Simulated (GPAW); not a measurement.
Crystal: MnS.

```
CELL_PARAMETERS angstrom
0.00000 2.60450 2.60450
2.60450 0.00000 2.60450
2.60450 2.60450 0.00000
ATOMIC_POSITIONS crystal
Mn 0.00000 0.00000 0.00000
S 0.50000 0.50000 0.50000
```

- Program: GPAW 26.7.0
- Task: relaxation of cell and atoms
- Functional: PBEsol
- Dispersion: D3
- Potentials or basis: PAW data sets generated in the run's folder for this functional
- Cutoff: 600 eV
- Basis: pw
- k mesh: 9 × 9 × 9
- Occupations: fermi-dirac, width 0.05 eV
- Spin: collinear spin, ferromagnetic start
- Starting moments: [4.0, 0.0] μB

At the start: pressure -8.5 GPa; volume 17.67 Å³/atom.

Question: Where does the relaxation end?

Answer: Over 5 steps the energy falls by 11.8 meV/atom and the volume is 14.77 Å³/atom (-16.4 %); space group Fm-3m (No. 225, to 0.05 Å); moment 3.95 μB per cell.

Step by step:
| step | energy change (eV) | largest force (eV/Å) | pressure (GPa) | volume (Å³) |
| --- | --- | --- | --- | --- |
| 1 | 0.0000 | 0.0000 | -8.53 | 35.33 |
| 2 | -0.0350 | 0.0000 | -7.70 | 34.63 |
| 3 | -0.0234 | 0.0000 | -0.49 | 29.69 |
| 4 | -0.0234 | 0.0000 | 0.46 | 29.42 |
| 5 | -0.0236 | 0.0000 | -0.01 | 29.55 |

Final structure:
```yaml
crystal:
  lattice:
    - [0.00000, 2.45380, 2.45380]
    - [2.45380, 0.00000, 2.45380]
    - [2.45380, 2.45380, 0.00000]
  atoms:
    - { symbol: Mn, position: [0.00000, 0.00000, 0.00000] }
    - { symbol: S, position: [0.50000, 0.50000, 0.50000] }
```

Caveat: each step starts from the last one's moments, so a moment once lost doesn't come back; the real-space grid changes only in steps as the cell moves; the volume moved by over 15 % at a fixed basis, so the end points are rough; a cell with one magnetic atom can't hold antiferromagnetic order, which such compounds often take; pairwise dispersion overbinds metals, which lowers pressure and volume.

The PBEsol+D3 cell relaxation behind this (2 atoms in its input) took 2 min of wall time on one thread of Arm Neoverse V2. The host was shared with other jobs.
